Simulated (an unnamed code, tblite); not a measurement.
**GeHCl3: charged states by level of theory**

Aim: the energy of removing and adding an electron for GeHCl3, by energy differences, and how well orbital energies stand in for it.

Program: unnamed code, Gaussian basis. Level of theory: as each input shows. These are calculated values, not measurements.

Plan: charge +1 doublet, at the geometry of the singlet (PBE0-D4/def2-TZVP, PBE-D4/def2-TZVP, r2SCAN-D4/def2-TZVP, LC-ωPBE(0.10)/def2-TZVP, LC-ωPBE(0.15)/def2-TZVP, LC-ωPBE(0.20)/def2-TZVP, LC-ωPBE(0.30)/def2-TZVP); charge -1 doublet, at the geometry of the singlet (PBE0-D4/def2-TZVPD, PBE-D4/def2-TZVPD, r2SCAN-D4/def2-TZVPD, LC-ωPBE(0.10)/def2-TZVP, LC-ωPBE(0.15)/def2-TZVP, LC-ωPBE(0.20)/def2-TZVP, LC-ωPBE(0.30)/def2-TZVP); the starting singlet's energies come from earlier runs.

**1. The geometry**

The singlet was relaxed beforehand with PBE0-D4/def2-SVP.

5 atoms, charge 0, spin multiplicity 1.

Atoms are counted from 1 here; the program's logs count them from 0.

Bond lengths: Ge1–H2 1.526 Å, Ge1–Cl3 2.137 Å, Ge1–Cl4 2.137 Å, Ge1–Cl5 2.137 Å. Angles: H2–Ge1–Cl3 110.5°, H2–Ge1–Cl4 110.7°, H2–Ge1–Cl5 110.5°, Cl3–Ge1–Cl4 108.4°, Cl3–Ge1–Cl5 108.3°, Cl4–Ge1–Cl5 108.4°.

**2. Charge +1 doublet at the fixed geometry, first pass, PBE0-D4/def2-SVP**

in.yaml

```yaml
crystal:
  periodic: [false, false, false]
  atoms:
    - {symbol: Ge, position_ang: [0.000379, -0.000765, 0.145305]}
    - {symbol: H, position_ang: [0.008853, -0.016663, 1.671375]}
    - {symbol: Cl, position_ang: [1.997029, 0.009807, -0.615009]}
    - {symbol: Cl, position_ang: [-1.007530, 1.736263, -0.584773]}
    - {symbol: Cl, position_ang: [-0.998731, -1.728653, -0.616908]}
basis:
  gaussian: {orbitals: def2-SVP}
total_charge: 1
magnetization: {spin_polarized: true, initial_magnetization: 1}
hamiltonian: {xc: pbe0, dispersion: d4}
output: {orbitals: {seedname: orbitals}}
```

The run is started by

```console
dft run in.yaml --threads 4 --pin off --events-out ev --progress --plain --max-ram 3916MiB
```

The log of the run:

```text
Functional definition: PBE0
  name "PBE0"
  cite "Adamo & Barone, J. Chem. Phys. 110, 6158 (1999) doi:10.1063/1.478522"
  cite "Perdew, Burke & Ernzerhof, Phys. Rev. Lett. 77, 3865 (1996) doi:10.1103/PhysRevLett.77.3865"
  parent pbe
  parameter a = 0.25
  parameter kappa = 0.804
  parameter beta = 0.06672455060314922
  exchange = (1 - a)*pbe_x(kappa = kappa, mu = beta*pi^2/3) + a*exact_x
  correlation = pbe_c(beta = beta)
838 factors; integrals over basis functions are off by at most 1.5e-3 eV
mean field evaluation 1: about -94054.6661 eV, gradient 1.7e1 eV
mean field evaluation 2: about -94053.9249 eV, gradient 2.2e1 eV
mean field evaluation 4: about -94056.0329 eV, gradient 4.4e-1 eV
mean field evaluation 8: about -94056.0870 eV, gradient 2.9e-1 eV
mean field evaluation 16: about -94056.0876 eV, gradient 7.9e-4 eV
mean field evaluation 32: about -94056.2575 eV, gradient 5.2e-2 eV
mean field evaluation 64: about -94056.1762 eV, gradient 3.1e0 eV
mean field -94056.25766713 eV, -3456.5037156458 hartree, gradient 3.4e-6 eV, S^2 0.755059; 8 other end points of the search recorded, 0 dependent functions left out
reference -94056.25768765 eV, -3456.5037163998 hartree; 42, 41 occupied and 49, 50 virtual orbitals, 838 factors
Total energy: -94056.39988340 eV, -3456.5089419972 hartree
```

It took 26 s on 4 threads of Intel Xeon at 2.50GHz, shared host.

HOMO -15.21 eV, LUMO -13.55 eV (over both spins); ⟨S²⟩ 0.755 (pure: 0.75).

**3. Charge +1 doublet at the fixed geometry, PBE0-D4/def2-TZVP**

start.molden holds the orbitals of an earlier run on this state, given as this run's starting guess.

Changes to in.yaml since step 2:

```diff
@@ -9,3 +9,3 @@
 basis:
-  gaussian: {orbitals: def2-SVP}
+  gaussian: {orbitals: def2-TZVP, initial_orbitals: start.molden}
 total_charge: 1
@@ -13,2 +13,3 @@
 hamiltonian: {xc: pbe0, dispersion: d4}
+scf: {omitted_lower_state_checks: [starts]}
 output: {orbitals: {seedname: orbitals}}
```

The command is unchanged.

The log of the run:

```text
Functional definition: PBE0
  name "PBE0"
  cite "Adamo & Barone, J. Chem. Phys. 110, 6158 (1999) doi:10.1063/1.478522"
  cite "Perdew, Burke & Ernzerhof, Phys. Rev. Lett. 77, 3865 (1996) doi:10.1103/PhysRevLett.77.3865"
  parent pbe
  parameter a = 0.25
  parameter kappa = 0.804
  parameter beta = 0.06672455060314922
  exchange = (1 - a)*pbe_x(kappa = kappa, mu = beta*pi^2/3) + a*exact_x
  correlation = pbe_c(beta = beta)
these checks for a lower state are left out or cut short: starts
1249 factors; their error is unknown
mean field evaluation 1: about -94073.3198 eV, gradient 1.4e2 eV
mean field evaluation 2: about -94075.9541 eV, gradient 3.9e0 eV
mean field evaluation 4: about -94076.4037 eV, gradient 1.3e-1 eV
mean field evaluation 8: about -94076.4038 eV, gradient 1.8e-5 eV
mean field -94076.40378425 eV, -3457.2440717943 hartree, gradient 7.3e-6 eV, S^2 0.756271; 0 other end points of the search recorded, 0 dependent functions left out
reference -94076.40380974 eV, -3457.2440727313 hartree; 42, 41 occupied and 123, 124 virtual orbitals, 1249 factors
Total energy: -94076.54600549 eV, -3457.2492983287 hartree
Checks for a lower state left out: starts
```

It took 25 s on 4 threads of Intel Xeon at 2.50GHz, shared host; peak memory 1 GiB.

HOMO -15.11 eV, LUMO -13.45 eV (over both spins); ⟨S²⟩ 0.756 (pure: 0.75).

**4. Charge +1 doublet at the fixed geometry, PBE-D4/def2-TZVP**

Changes to in.yaml since step 3:

```diff
@@ -12,3 +12,3 @@
 magnetization: {spin_polarized: true, initial_magnetization: 1}
-hamiltonian: {xc: pbe0, dispersion: d4}
+hamiltonian: {xc: pbe, dispersion: d4}
 scf: {omitted_lower_state_checks: [starts]}
```

Launched as before.

The log of the run:

```text
Functional definition: PBE
  name "PBE"
  cite "Perdew, Burke & Ernzerhof, Phys. Rev. Lett. 77, 3865 (1996) doi:10.1103/PhysRevLett.77.3865"
  parent pbe
  parameter kappa = 0.804
  parameter beta = 0.06672455060314922
  exchange = pbe_x(kappa = kappa, mu = beta*pi^2/3)
  correlation = pbe_c(beta = beta)
these checks for a lower state are left out or cut short: starts
1170 factors; their error is unknown
mean field evaluation 1: about -94072.3536 eV, gradient 1.1e1 eV
mean field evaluation 2: about -94072.4856 eV, gradient 1.9e-1 eV
mean field evaluation 4: about -94072.4751 eV, gradient 7.5e-4 eV
mean field -94072.47512698 eV, -3457.0996963025 hartree, gradient 9.2e-6 eV, S^2 0.752021; 0 other end points of the search recorded, 0 dependent functions left out
reference -94072.47516110 eV, -3457.0996975565 hartree; 42, 41 occupied and 123, 124 virtual orbitals, 1170 factors
Total energy: -94072.64067052 eV, -3457.1057799154 hartree
Checks for a lower state left out: starts
```

Wall time 12 s (4 threads of Intel Xeon at 2.50GHz, shared host).

HOMO -13.81 eV, LUMO -13.73 eV (over both spins); ⟨S²⟩ 0.752 (pure: 0.75).

**5. Charge +1 doublet at the fixed geometry, r2SCAN-D4/def2-TZVP**

Changes to in.yaml since step 4:

```diff
@@ -12,3 +12,3 @@
 magnetization: {spin_polarized: true, initial_magnetization: 1}
-hamiltonian: {xc: pbe, dispersion: d4}
+hamiltonian: {xc: r2scan, dispersion: d4}
 scf: {omitted_lower_state_checks: [starts]}
```

Same command.

The log of the run:

```text
Functional definition: r2SCAN
  name "r2SCAN"
  cite "Furness, Kaplan, Ning, Perdew & Sun, J. Phys. Chem. Lett. 11, 8208 (2020) doi:10.1021/acs.jpclett.0c02405"
  cite "Furness, Kaplan, Ning, Perdew & Sun, J. Phys. Chem. Lett. 11, 9248 (2020) doi:10.1021/acs.jpclett.0c03077"
  parent r2scan
  parameter k0 = 0.174
  parameter k1 = 0.065
  parameter a1 = 4.9479
  exchange = r2scan_x(k0 = k0, k1 = k1, a1 = a1)
  correlation = r2scan_c
these checks for a lower state are left out or cut short: starts
1170 factors; their error is unknown
mean field evaluation 1: about -94093.4315 eV, gradient 8.2e0 eV
mean field evaluation 2: about -94093.4752 eV, gradient 8.6e-2 eV
mean field evaluation 4: about -94093.4608 eV, gradient 1.9e-4 eV
mean field evaluation 8: about -94093.4608 eV, gradient 2.0e-5 eV
mean field -94093.46075420 eV, -3457.8709038785 hartree, gradient 4.1e-6 eV, S^2 0.753912; 0 other end points of the search recorded, 0 dependent functions left out
reference -94093.46076429 eV, -3457.8709042492 hartree; 42, 41 occupied and 123, 124 virtual orbitals, 1170 factors
Total energy: -94093.49690702 eV, -3457.8722324702 hartree
Checks for a lower state left out: starts
```

It took 25 s on 4 threads of Intel Xeon at 2.50GHz, shared host.

Report: HOMO -14.17 eV, LUMO -13.95 eV (over both spins); ⟨S²⟩ 0.754 (pure: 0.75).

**6. Charge +1 doublet at the fixed geometry, LC-ωPBE(0.10)/def2-TZVP**

Changes to in.yaml since step 5:

```diff
@@ -12,3 +12,3 @@
 magnetization: {spin_polarized: true, initial_magnetization: 1}
-hamiltonian: {xc: r2scan, dispersion: d4}
+hamiltonian: {xc: {name: LC-wPBE, parameters: {omega: 0.1/bohr}}}
 scf: {omitted_lower_state_checks: [starts]}
```

Same command.

The log of the run, cut to the lines that bear on the results:

```text
Functional definition: LC-wPBE
  name "LC-wPBE"
  cite "Vydrov & Scuseria, J. Chem. Phys. 125, 234109 (2006) doi:10.1063/1.2409292"
  cite "Heyd & Scuseria, J. Chem. Phys. 120, 7274 (2004) doi:10.1063/1.1668634"
  cite "Ernzerhof & Perdew, J. Chem. Phys. 109, 3313 (1998) doi:10.1063/1.476928"
  cite "Perdew, Burke & Ernzerhof, Phys. Rev. Lett. 77, 3865 (1996) doi:10.1103/PhysRevLett.77.3865"
  parent pbe
[...]
  with omega = 0.1/bohr from the input
[...]
1170 factors; their error is unknown
66 factors; integrals over basis functions are off by at most 2.7e-7 eV
[...]
mean field -94074.71052544 eV, -3457.1818456809 hartree, gradient 4.0e-6 eV, S^2 0.752400; 0 other end points of the search recorded, 0 dependent functions left out
reference -94074.71052555 eV, -3457.1818456851 hartree; 42, 41 occupied and 123, 124 virtual orbitals, 1170 factors
Total energy: -94074.71052555 eV, -3457.1818456851 hartree
Checks for a lower state left out: starts
```

Run time: 19 s. Hardware: 4 threads of Intel Xeon at 2.50GHz, shared host.

Report: HOMO -15.28 eV, LUMO -12.46 eV (over both spins); ⟨S²⟩ 0.752 (pure: 0.75).

**7. Charge +1 doublet at the fixed geometry, LC-ωPBE(0.15)/def2-TZVP**

Changes to in.yaml since step 6:

```diff
@@ -12,3 +12,3 @@
 magnetization: {spin_polarized: true, initial_magnetization: 1}
-hamiltonian: {xc: {name: LC-wPBE, parameters: {omega: 0.1/bohr}}}
+hamiltonian: {xc: {name: LC-wPBE, parameters: {omega: 0.15/bohr}}}
 scf: {omitted_lower_state_checks: [starts]}
```

Same command.

The log of the run, cut to the lines that bear on the results:

```text
Functional definition: LC-wPBE
  name "LC-wPBE"
  cite "Vydrov & Scuseria, J. Chem. Phys. 125, 234109 (2006) doi:10.1063/1.2409292"
  cite "Heyd & Scuseria, J. Chem. Phys. 120, 7274 (2004) doi:10.1063/1.1668634"
  cite "Ernzerhof & Perdew, J. Chem. Phys. 109, 3313 (1998) doi:10.1063/1.476928"
  cite "Perdew, Burke & Ernzerhof, Phys. Rev. Lett. 77, 3865 (1996) doi:10.1103/PhysRevLett.77.3865"
  parent pbe
[...]
  with omega = 0.15/bohr from the input
[...]
1170 factors; their error is unknown
88 factors; integrals over basis functions are off by at most 2.8e-6 eV
[...]
mean field -94075.01276942 eV, -3457.1929529422 hartree, gradient 2.7e-6 eV, S^2 0.753273; 0 other end points of the search recorded, 0 dependent functions left out
reference -94075.01276946 eV, -3457.1929529437 hartree; 42, 41 occupied and 123, 124 virtual orbitals, 1170 factors
Total energy: -94075.01276946 eV, -3457.1929529437 hartree
Checks for a lower state left out: starts
```

It took 17 s on 4 threads of Intel Xeon at 2.50GHz, shared host.

HOMO -15.92 eV, LUMO -12.17 eV (over both spins); ⟨S²⟩ 0.753 (pure: 0.75).

**8. Charge +1 doublet at the fixed geometry, LC-ωPBE(0.20)/def2-TZVP**

Changes to in.yaml since step 7:

```diff
@@ -12,3 +12,3 @@
 magnetization: {spin_polarized: true, initial_magnetization: 1}
-hamiltonian: {xc: {name: LC-wPBE, parameters: {omega: 0.15/bohr}}}
+hamiltonian: {xc: {name: LC-wPBE, parameters: {omega: 0.2/bohr}}}
 scf: {omitted_lower_state_checks: [starts]}
```

The command is unchanged.

The log of the run, cut to the lines that bear on the results:

```text
Functional definition: LC-wPBE
  name "LC-wPBE"
  cite "Vydrov & Scuseria, J. Chem. Phys. 125, 234109 (2006) doi:10.1063/1.2409292"
  cite "Heyd & Scuseria, J. Chem. Phys. 120, 7274 (2004) doi:10.1063/1.1668634"
  cite "Ernzerhof & Perdew, J. Chem. Phys. 109, 3313 (1998) doi:10.1063/1.476928"
  cite "Perdew, Burke & Ernzerhof, Phys. Rev. Lett. 77, 3865 (1996) doi:10.1103/PhysRevLett.77.3865"
  parent pbe
[...]
  with omega = 0.2/bohr from the input
[...]
1170 factors; their error is unknown
138 factors; integrals over basis functions are off by at most 2.2e-6 eV
[...]
mean field -94075.36576250 eV, -3457.2059251985 hartree, gradient 3.7e-6 eV, S^2 0.754718; 0 other end points of the search recorded, 0 dependent functions left out
reference -94075.36576252 eV, -3457.2059251994 hartree; 42, 41 occupied and 123, 124 virtual orbitals, 1170 factors
Total energy: -94075.36576252 eV, -3457.2059251994 hartree
Checks for a lower state left out: starts
```

It took 18 s on 4 threads of Intel Xeon at 2.50GHz, shared host.

HOMO -16.45 eV, LUMO -12.06 eV (over both spins); ⟨S²⟩ 0.755 (pure: 0.75).

**9. Charge +1 doublet at the fixed geometry, LC-ωPBE(0.30)/def2-TZVP**

Changes to in.yaml since step 8:

```diff
@@ -12,3 +12,3 @@
 magnetization: {spin_polarized: true, initial_magnetization: 1}
-hamiltonian: {xc: {name: LC-wPBE, parameters: {omega: 0.2/bohr}}}
+hamiltonian: {xc: {name: LC-wPBE, parameters: {omega: 0.3/bohr}}}
 scf: {omitted_lower_state_checks: [starts]}
```

Launched as before.

The log of the run, cut to the lines that bear on the results:

```text
Functional definition: LC-wPBE
  name "LC-wPBE"
  cite "Vydrov & Scuseria, J. Chem. Phys. 125, 234109 (2006) doi:10.1063/1.2409292"
  cite "Heyd & Scuseria, J. Chem. Phys. 120, 7274 (2004) doi:10.1063/1.1668634"
  cite "Ernzerhof & Perdew, J. Chem. Phys. 109, 3313 (1998) doi:10.1063/1.476928"
  cite "Perdew, Burke & Ernzerhof, Phys. Rev. Lett. 77, 3865 (1996) doi:10.1103/PhysRevLett.77.3865"
  parent pbe
[...]
  with omega = 0.3/bohr from the input
[...]
1170 factors; their error is unknown
203 factors; integrals over basis functions are off by at most 4.4e-5 eV
[...]
mean field -94076.22391633 eV, -3457.2374617704 hartree, gradient 4.9e-6 eV, S^2 0.758631; 0 other end points of the search recorded, 0 dependent functions left out
reference -94076.22391634 eV, -3457.2374617708 hartree; 42, 41 occupied and 123, 124 virtual orbitals, 1170 factors
Total energy: -94076.22391634 eV, -3457.2374617708 hartree
Checks for a lower state left out: starts
```

Wall time 22 s (4 threads of Intel Xeon at 2.50GHz, shared host).

HOMO -16.95 eV, LUMO -12.12 eV (over both spins); ⟨S²⟩ 0.759 (pure: 0.75).

**10. Vertical ionisation energy**

Charged state less starting state, singlet to doublet; the starting state's energies are those of its earlier runs.

```
              level  vertical ionisation energy (eV)  time
   PBE-D4/def2-TZVP                           +10.85  16 s
r2SCAN-D4/def2-TZVP                           +11.15  31 s
  PBE0-D4/def2-TZVP                           +11.43  30 s
```

Times add the two runs; a level without a time comes out of a correlated run.

Beside −ε(HOMO) of the starting state:

```csv
level,−ε(HOMO) (eV),by difference (eV),mismatch (eV)
PBE-D4/def2-TZVP,7.94,10.85,-2.91
r2SCAN-D4/def2-TZVP,8.33,11.15,-2.81
PBE0-D4/def2-TZVP,9.39,11.43,-2.04
```

Tuning ω of LC-ωPBE, so that −ε(HOMO) meets the ionisation energy:

| ω (1/bohr) | −ε(HOMO) (eV) | by difference (eV) |
| --- | --- | --- |
| 0.1 | 9.41 | 10.93 |
| 0.15 | 10.06 | 11.11 |
| 0.2 | 10.63 | 11.35 |
| 0.3 | 11.55 | 11.84 |

**11. Charge -1 doublet at the fixed geometry, first pass, PBE0-D4/def2-SVP**

Changes to in.yaml since step 9:

```diff
@@ -9,7 +9,6 @@
 basis:
-  gaussian: {orbitals: def2-TZVP, initial_orbitals: start.molden}
-total_charge: 1
+  gaussian: {orbitals: def2-SVP}
+total_charge: -1
 magnetization: {spin_polarized: true, initial_magnetization: 1}
-hamiltonian: {xc: {name: LC-wPBE, parameters: {omega: 0.3/bohr}}}
-scf: {omitted_lower_state_checks: [starts]}
+hamiltonian: {xc: pbe0, dispersion: d4}
 output: {orbitals: {seedname: orbitals}}
```

Launched as before.

The log of the run:

```text
Functional definition: PBE0
  name "PBE0"
  cite "Adamo & Barone, J. Chem. Phys. 110, 6158 (1999) doi:10.1063/1.478522"
  cite "Perdew, Burke & Ernzerhof, Phys. Rev. Lett. 77, 3865 (1996) doi:10.1103/PhysRevLett.77.3865"
  parent pbe
  parameter a = 0.25
  parameter kappa = 0.804
  parameter beta = 0.06672455060314922
  exchange = (1 - a)*pbe_x(kappa = kappa, mu = beta*pi^2/3) + a*exact_x
  correlation = pbe_c(beta = beta)
838 factors; integrals over basis functions are off by at most 1.5e-3 eV
mean field evaluation 1: about -94066.0735 eV, gradient 1.2e1 eV
mean field evaluation 2: about -94066.0757 eV, gradient 1.4e1 eV
mean field evaluation 4: about -94066.7691 eV, gradient 3.8e-1 eV
mean field evaluation 8: about -94066.8138 eV, gradient 1.9e-2 eV
mean field evaluation 16: about -94066.8139 eV, gradient 7.2e-5 eV
mean field -94066.81385440 eV, -3456.8916483725 hartree, gradient 7.2e-5 eV, S^2 0.752230; 0 other end points of the search recorded, 0 dependent functions left out
reference -94066.81387579 eV, -3456.8916491586 hartree; 43, 42 occupied and 48, 49 virtual orbitals, 838 factors
Total energy: -94066.98440387 eV, -3456.8979159500 hartree
```

Run time: 6.1 s. Hardware: 4 threads of Intel Xeon at 2.50GHz, shared host.

HOMO 2.93 eV, LUMO 5.34 eV (over both spins); ⟨S²⟩ 0.752 (pure: 0.75). Doubts: highest occupied level lies above zero.

**12. Charge -1 doublet at the fixed geometry, PBE0-D4/def2-TZVPD**

Changes to in.yaml since step 11:

```diff
@@ -9,3 +9,3 @@
 basis:
-  gaussian: {orbitals: def2-SVP}
+  gaussian: {orbitals: def2-TZVPD, initial_orbitals: start.molden}
 total_charge: -1
@@ -13,2 +13,3 @@
 hamiltonian: {xc: pbe0, dispersion: d4}
+scf: {omitted_lower_state_checks: [starts]}
 output: {orbitals: {seedname: orbitals}}
```

The command is unchanged.

The log of the run:

```text
Functional definition: PBE0
  name "PBE0"
  cite "Adamo & Barone, J. Chem. Phys. 110, 6158 (1999) doi:10.1063/1.478522"
  cite "Perdew, Burke & Ernzerhof, Phys. Rev. Lett. 77, 3865 (1996) doi:10.1103/PhysRevLett.77.3865"
  parent pbe
  parameter a = 0.25
  parameter kappa = 0.804
  parameter beta = 0.06672455060314922
  exchange = (1 - a)*pbe_x(kappa = kappa, mu = beta*pi^2/3) + a*exact_x
  correlation = pbe_c(beta = beta)
these checks for a lower state are left out or cut short: starts
1401 factors; their error is unknown
mean field evaluation 1: about -94083.4394 eV, gradient 1.4e2 eV
mean field evaluation 2: about -94086.8230 eV, gradient 6.0e0 eV
mean field evaluation 4: about -94087.5684 eV, gradient 6.7e-2 eV
mean field evaluation 8: about -94087.8867 eV, gradient 2.2e-5 eV
mean field -94087.88669295 eV, -3457.6660609058 hartree, gradient 2.2e-5 eV, S^2 0.752265; 0 other end points of the search recorded, 0 dependent functions left out
reference -94087.88672881 eV, -3457.6660622237 hartree; 43, 42 occupied and 158, 159 virtual orbitals, 1401 factors
Total energy: -94088.05725690 eV, -3457.6723290151 hartree
Checks for a lower state left out: starts
```

It took 20 s on 4 threads of Intel Xeon at 2.50GHz, shared host; peak memory 0.89 GiB.

From the report: HOMO 1.51 eV, LUMO 3.21 eV (over both spins); ⟨S²⟩ 0.752 (pure: 0.75). Doubts: highest occupied level lies above zero.

**13. Charge -1 doublet at the fixed geometry, PBE-D4/def2-TZVPD**

Changes to in.yaml since step 12:

```diff
@@ -12,3 +12,3 @@
 magnetization: {spin_polarized: true, initial_magnetization: 1}
-hamiltonian: {xc: pbe0, dispersion: d4}
+hamiltonian: {xc: pbe, dispersion: d4}
 scf: {omitted_lower_state_checks: [starts]}
```

Same command.

The log of the run:

```text
Functional definition: PBE
  name "PBE"
  cite "Perdew, Burke & Ernzerhof, Phys. Rev. Lett. 77, 3865 (1996) doi:10.1103/PhysRevLett.77.3865"
  parent pbe
  parameter kappa = 0.804
  parameter beta = 0.06672455060314922
  exchange = pbe_x(kappa = kappa, mu = beta*pi^2/3)
  correlation = pbe_c(beta = beta)
these checks for a lower state are left out or cut short: starts
1264 factors; their error is unknown
mean field evaluation 1: about -94083.4679 eV, gradient 1.1e1 eV
mean field evaluation 2: about -94083.5952 eV, gradient 2.0e-1 eV
mean field evaluation 4: about -94083.5854 eV, gradient 5.1e-3 eV
mean field -94083.58539592 eV, -3457.5079911553 hartree, gradient 1.4e-5 eV, S^2 0.750976; 0 other end points of the search recorded, 0 dependent functions left out
reference -94083.58544267 eV, -3457.5079928734 hartree; 43, 42 occupied and 158, 159 virtual orbitals, 1264 factors
Total energy: -94083.78389491 eV, -3457.5152858589 hartree
Checks for a lower state left out: starts
```

Wall time 11 s (4 threads of Intel Xeon at 2.50GHz, shared host).

From the report: HOMO 1.91 eV, LUMO 2.37 eV (over both spins); ⟨S²⟩ 0.751 (pure: 0.75). Doubts: highest occupied level lies above zero.

**14. Charge -1 doublet at the fixed geometry, r2SCAN-D4/def2-TZVPD**

Changes to in.yaml since step 13:

```diff
@@ -12,3 +12,3 @@
 magnetization: {spin_polarized: true, initial_magnetization: 1}
-hamiltonian: {xc: pbe, dispersion: d4}
+hamiltonian: {xc: r2scan, dispersion: d4}
 scf: {omitted_lower_state_checks: [starts]}
```

Same command.

The log of the run:

```text
Functional definition: r2SCAN
  name "r2SCAN"
  cite "Furness, Kaplan, Ning, Perdew & Sun, J. Phys. Chem. Lett. 11, 8208 (2020) doi:10.1021/acs.jpclett.0c02405"
  cite "Furness, Kaplan, Ning, Perdew & Sun, J. Phys. Chem. Lett. 11, 9248 (2020) doi:10.1021/acs.jpclett.0c03077"
  parent r2scan
  parameter k0 = 0.174
  parameter k1 = 0.065
  parameter a1 = 4.9479
  exchange = r2scan_x(k0 = k0, k1 = k1, a1 = a1)
  correlation = r2scan_c
these checks for a lower state are left out or cut short: starts
1264 factors; their error is unknown
mean field evaluation 1: about -94104.6599 eV, gradient 8.3e0 eV
mean field evaluation 2: about -94104.7036 eV, gradient 9.0e-2 eV
mean field evaluation 4: about -94104.6887 eV, gradient 1.2e-3 eV
mean field evaluation 8: about -94104.6887 eV, gradient 4.2e-5 eV
mean field -94104.68869368 eV, -3458.2835230439 hartree, gradient 1.9e-5 eV, S^2 0.752692; 0 other end points of the search recorded, 0 dependent functions left out
reference -94104.68873095 eV, -3458.2835244134 hartree; 43, 42 occupied and 158, 159 virtual orbitals, 1264 factors
Total energy: -94104.73269794 eV, -3458.2851401705 hartree
Checks for a lower state left out: starts
```

It took 20 s on 4 threads of Intel Xeon at 2.50GHz, shared host.

HOMO 2.00 eV, LUMO 2.85 eV (over both spins); ⟨S²⟩ 0.753 (pure: 0.75). Doubts: highest occupied level lies above zero.

(Part 1 of 2 ends here.)
